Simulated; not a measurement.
**FH4NSiZn: trial inputs and their diagnosis**

Aim: try 3 inputs for FH4NSiZn as typed, read how each ends, and find what has to change.

The runs use an electronic-structure code, Gaussian basis; the settings change from run to run.

## (1) The geometry

The structure was relaxed beforehand with PBE0-D4 in a triple-zeta def2 set.

SMILES `[NH2][Zn][SiH2]F`, 8 atoms, charge 0, spin multiplicity 1.

Atoms are counted from 1 here; the program's logs count them from 0.

Bond lengths: N1–Zn2 1.818 Å, N1–H5 1.009 Å, N1–H6 1.009 Å, Zn2–Si3 2.358 Å, Si3–F4 1.615 Å, Si3–H7 1.490 Å, Si3–H8 1.490 Å. Angles: Zn2–N1–H5 121.4°, Zn2–N1–H6 121.4°, H5–N1–H6 109.1°, N1–Zn2–Si3 176.3°, Zn2–Si3–F4 109.8°, Zn2–Si3–H7 113.2°, Zn2–Si3–H8 113.3°, F4–Si3–H7 106.6°, F4–Si3–H8 106.6°, H7–Si3–H8 106.7°.

## (2) Input 1

The input, in.yaml:

```yaml
crystal:
  periodic: [false, false, false]
  atoms:
    - {symbol: N, position_ang: [-0.949642, 2.261216, -0.220093]}
    - {symbol: Zn, position_ang: [-0.234123, 0.356061, 0.096323]}
    - {symbol: Si, position_ang: [0.882704, -1.515030, 0.295168]}
    - {symbol: F, position_ang: [0.991072, -2.457258, -1.073850]}
    - {symbol: H, position_ang: [-1.869052, 2.261724, -0.628614]}
    - {symbol: H, position_ang: [-0.429134, 2.879937, -0.705055]}
    - {symbol: H, position_ang: [2.380940, -1.343154, 0.949350]}
    - {symbol: H, position_ang: [-0.002549, -2.262340, 1.415874]}
basis:
  gaussian: {orbitals: def2-SVPD}
hamiltonian: {xc: {name: r2SCAN0}}
relax: {f_tol: 0.0001, max_steps: 3}
```

Launch:

```console
$ dft run in.yaml --threads 4 --pin off --events-out ev --progress --plain --max-ram 10444MiB
```

Output:

```text
Functional definition: r2SCAN0
  name "r2SCAN0"
  cite "Bursch, Neugebauer, Ehlert & Grimme, J. Chem. Phys. 156, 134105 (2022) doi:10.1063/5.0086040"
  cite "Furness, Kaplan, Ning, Perdew & Sun, J. Phys. Chem. Lett. 11, 8208 (2020) doi:10.1021/acs.jpclett.0c02405"
  cite "Furness, Kaplan, Ning, Perdew & Sun, J. Phys. Chem. Lett. 11, 9248 (2020) doi:10.1021/acs.jpclett.0c03077"
  parent r2scan
  parameter a = 0.25
  parameter k0 = 0.174
  parameter k1 = 0.065
  parameter a1 = 4.9479
  exchange = (1 - a)*r2scan_x(k0 = k0, k1 = k1, a1 = a1) + a*exact_x
  correlation = r2scan_c
1340 factors; integrals over basis functions are off by at most 2.9e-4 eV
mean field evaluation 1: about -60544.3674 eV, gradient 6.7e1 eV
mean field evaluation 2: about -60493.7150 eV, gradient 1.3e2 eV
mean field evaluation 4: about -60552.9425 eV, gradient 1.2e1 eV
mean field evaluation 8: about -60553.1989 eV, gradient 2.7e-1 eV
mean field evaluation 16: about -60553.1990 eV, gradient 1.4e-5 eV
mean field -60553.19904901 eV, -2225.2890206188 hartree, gradient 1.4e-5 eV, S^2 0.000000; 0 other end points of the search recorded, 0 dependent functions left out
the calculation of the forces begins
reference -60553.19906353 eV, -2225.2890211523 hartree; 32, 32 occupied and 101, 101 virtual orbitals, 1340 factors
relax step   1: F+E_penalty+E_count = -60553.19904901 eV  Δ(F+E_penalty+E_count) = +0.000e0 eV  max|allowed force component| = 5.162e0 eV/Å  Δτ_max = 0.0000 Å  (28 SCF iters, accepted)
these checks for a lower state are left out or cut short: starts, cluster_reference, orbital_swaps, neighbouring_geometries, increment
1340 factors; integrals over basis functions are off by at most 4.0e-4 eV
mean field -60554.24846192 eV, -2225.3275858318 hartree, gradient 1.7e-5 eV, S^2 0.000000; 0 other end points of the search recorded, 0 dependent functions left out
the calculation of the forces begins
reference -60554.24847646 eV, -2225.3275863659 hartree; 32, 32 occupied and 101, 101 virtual orbitals, 1340 factors
relax step   2: F+E_penalty+E_count = -60554.24846192 eV  Δ(F+E_penalty+E_count) = -1.049e0 eV  max|allowed force component| = 1.652e0 eV/Å  Δτ_max = 0.1938 Å  (30 SCF iters, accepted)
these checks for a lower state are left out or cut short: starts, cluster_reference, orbital_swaps, neighbouring_geometries, increment
1340 factors; integrals over basis functions are off by at most 4.2e-4 eV
mean field -60554.32150386 eV, -2225.3302700734 hartree, gradient 1.7e-5 eV, S^2 0.000000; 0 other end points of the search recorded, 0 dependent functions left out
the calculation of the forces begins
reference -60554.32151834 eV, -2225.3302706056 hartree; 32, 32 occupied and 101, 101 virtual orbitals, 1340 factors
relax step   3: F+E_penalty+E_count = -60554.32150386 eV  Δ(F+E_penalty+E_count) = -7.304e-2 eV  max|allowed force component| = 3.365e-1 eV/Å  Δτ_max = 0.0733 Å  (28 SCF iters, accepted)
Error: geometry relaxation did not converge after 3 steps: max|allowed force component| = 3.36e-1 eV/Å (threshold 1.0e-4). Raise `relax.max_steps` over both its present limit and 3, loosen `relax.f_tol`, or start from a geometry closer to equilibrium. Where this run's directory can be resumed (`checkpoint.write`), a resume goes on for up to `relax.max_steps` more
```

Run time: 11 s. Hardware: 4 threads of Arm Neoverse V2, shared host; peak memory 0.36 GiB.

Diagnosis: The run did not converge. The relaxation is allowed too few steps for its threshold. The start was also shaken off the relaxed geometry, so there is far to go. Cure: raise relax.max_steps.

## (3) Input 2

The input, in.yaml:

```yaml
crystal:
  periodic: [false, false, false]
  atoms:
    - {symbol: N, position_ang: [-1.142856, 2.235036, -0.384566]}
    - {symbol: Zn, position_ang: [-0.223094, 0.573448, 0.022886]}
    - {symbol: Si, position_ang: [0.751124, -1.421459, 0.442327]}
    - {symbol: F, position_ang: [0.957414, -2.379664, -1.036815]}
    - {symbol: H, position_ang: [-1.993136, 2.284249, -0.413051]}
    - {symbol: H, position_ang: [-0.420661, 2.821848, -0.833610]}
    - {symbol: H, position_ang: [2.079817, -1.432805, 1.023258]}
    - {symbol: H, position_ang: [0.001159, -2.381933, 1.102260]}
basis:
  gaussian: {orbitals: aug-cc-pVDZ, final_grid: {core_spheres: 1, valence_spheres: 1, degree: 3}}
hamiltonian: {xc: {name: wB97M-V}}
output: {forces: true}
```

Launched as before.

Output:

```text
Functional definition: wB97M-V
  name "wB97M-V"
  cite "Mardirossian & Head-Gordon, J. Chem. Phys. 144, 214110 (2016) doi:10.1063/1.4952647"
  cite "Becke, J. Chem. Phys. 107, 8554 (1997) doi:10.1063/1.475007"
  cite "Vydrov & Van Voorhis, J. Chem. Phys. 133, 244103 (2010) doi:10.1063/1.3521275"
  # Of w^i u^j: cxij and so on, Table III.
  parameter omega = 0.3/bohr
  parameter cx = 0.15
  parameter cx01 = 1.007
  parameter cx10 = 0.259
  parameter css00 = 0.443
  parameter css04 = -1.437
  parameter css10 = -4.535
  parameter css20 = -3.390
  parameter css43 = 4.278
  parameter cos00 = 1.000
  parameter cos10 = 1.358
  parameter cos20 = 2.924
  parameter cos21 = -8.812
  parameter cos60 = -1.390
  parameter cos61 = 9.142
  parameter b = 6.0
  parameter c = 0.01
  gx(w, u) = 1 - cx + cx01*u + cx10*w
  gss(w, u) = css00 + css04*u^4 + css10*w + css20*w^2 + css43*w^4*u^3
  gos(w, u) = cos00 + cos10*w + (cos20 + cos21*u)*w^2 + (cos60 + cos61*u)*w^6
  exchange = spin_sum(e_x_unif_sr(omega)*gx(b97_w, b97_u_x)) + cx*exact_x_sr(omega) + exact_x_lr(omega)
  correlation = spin_sum(e_c_pw_mod_same_spin*gss(b97_w, b97_u_same))
      + integral(e_c_pw_mod_opposite_spin*gos(b97_w_opposite, b97_u_opposite)) + vv10(b, c)
1671 factors; integrals over basis functions are off by at most 5.6e-4 eV
507 factors; integrals over basis functions are off by at most 3.6e-5 eV
mean field evaluation 1: about -60556.8596 eV, gradient 7.2e1 eV
mean field evaluation 2: about -60545.3622 eV, gradient 1.1e2 eV
mean field evaluation 4: about -60566.6461 eV, gradient 6.7e0 eV
mean field evaluation 8: about -60590.5236 eV, gradient 3.4e2 eV
mean field evaluation 16: about -60711.4146 eV, gradient 3.4e-1 eV
mean field evaluation 32: about -60710.4649 eV, gradient 4.1e0 eV
mean field -60711.41537559 eV, -2231.1033633777 hartree, gradient 2.1e-5 eV, S^2 0.000000; 5 other end points of the search recorded, 0 dependent functions left out
the calculation of the forces begins
reference -60711.41560715 eV, -2231.1033718873 hartree; 32, 32 occupied and 136, 136 virtual orbitals, 1671 factors
Total energy: -60711.41560715 eV, -2231.1033718873 hartree
Atom 0 at    -1.142856     2.235036    -0.384566 Å, force     8.979380     0.937557    -3.860363 eV/Å
Atom 1 at    -0.223094     0.573448     0.022886 Å, force     0.154793     0.729235    -0.171450 eV/Å
Atom 2 at     0.751124    -1.421459     0.442327 Å, force    -0.114408     2.535356    -3.337111 eV/Å
Atom 3 at     0.957414    -2.379664    -1.036815 Å, force    -0.800252     1.107869     1.544328 eV/Å
Atom 4 at    -1.993136     2.284249    -0.413051 Å, force    -3.334100    -0.825878     0.337644 eV/Å
Atom 5 at    -0.420661     2.821848    -0.833610 Å, force    -4.233703    -3.730443     4.224701 eV/Å
Atom 6 at     2.079817    -1.432805     1.023258 Å, force     1.232196     0.211040     0.214950 eV/Å
Atom 7 at     0.001159    -2.381933     1.102260 Å, force    -1.883906    -0.964735     1.047302 eV/Å
Dipole moment:    -0.272359     0.695179     0.322424 e Å
```

Run time: 83 s. Hardware: 4 threads of Arm Neoverse V2, shared host; peak memory 0.72 GiB.

**Diagnosis.** It ended without an error, which proves nothing about the input. The integration grid is far too coarse. Its coordinates are also moved off the relaxed structure (shortest distance 0.85 Å, against 1.01 Å), and have to be restored too. Its energy carries the error of the grid. Cure: drop final_grid and take the default grid.

## (4) Input 3

The input, in.yaml:

```yaml
crystal:
  periodic: [false, false, false]
  atoms:
    - {symbol: N, position_ang: [-1.000890, 2.160603, -0.287559]}
    - {symbol: Zn, position_ang: [-0.242455, 0.522322, -0.071042]}
    - {symbol: Si, position_ang: [0.759027, -1.569529, 0.356408]}
    - {symbol: F, position_ang: [0.835897, -2.429531, -1.007862]}
    - {symbol: H, position_ang: [-1.992517, 2.264855, -0.439269]}
    - {symbol: H, position_ang: [-0.514507, 2.906377, -0.761337]}
    - {symbol: H, position_ang: [2.153354, -1.459934, 0.871156]}
    - {symbol: H, position_ang: [0.002080, -2.395153, 1.339505]}
basis:
  gaussian: {orbitals: LANL2DZ, final_grid: {core_spheres: 20, valence_spheres: 16, degree: 47}}
hamiltonian: {xc: {name: r2SCANh}, pseudopotentials: {relativity: none}}
scf: {lower_state_search: off}
```

Same command.

Output:

```text
Error: <dir> can't be read: No such file or directory (os error 2)
```

It took 0.05 s on 4 threads of Arm Neoverse V2, shared host.

Diagnosis: Nothing was computed: the input was turned down at the start. The line that matters: «<dir> can't be read: No such file or directory (os error 2)» The program finds no basis under the name given. Remedy: name a listed orbital basis.

## (5) How the tries ended

| input | level | ended | cause | time |
| --- | --- | --- | --- | --- |
| 1 | r2SCAN0/def2-SVPD | not converged | the relaxation is allowed too few steps for its threshold | 11 s |
| 2 | wB97M-V/aug-cc-pVDZ | converged | the integration grid is far too coarse | 83 s |
| 3 | r2SCANh/LANL2DZ | refused | the program finds no basis under the name given | 0.05 s |

1 not converged, 1 converged, 1 refused. A refusal costs next to no computing time. The dangerous case is the input that converges on a wrong geometry, charge, spin, basis or grid: often only a look at the input shows it.
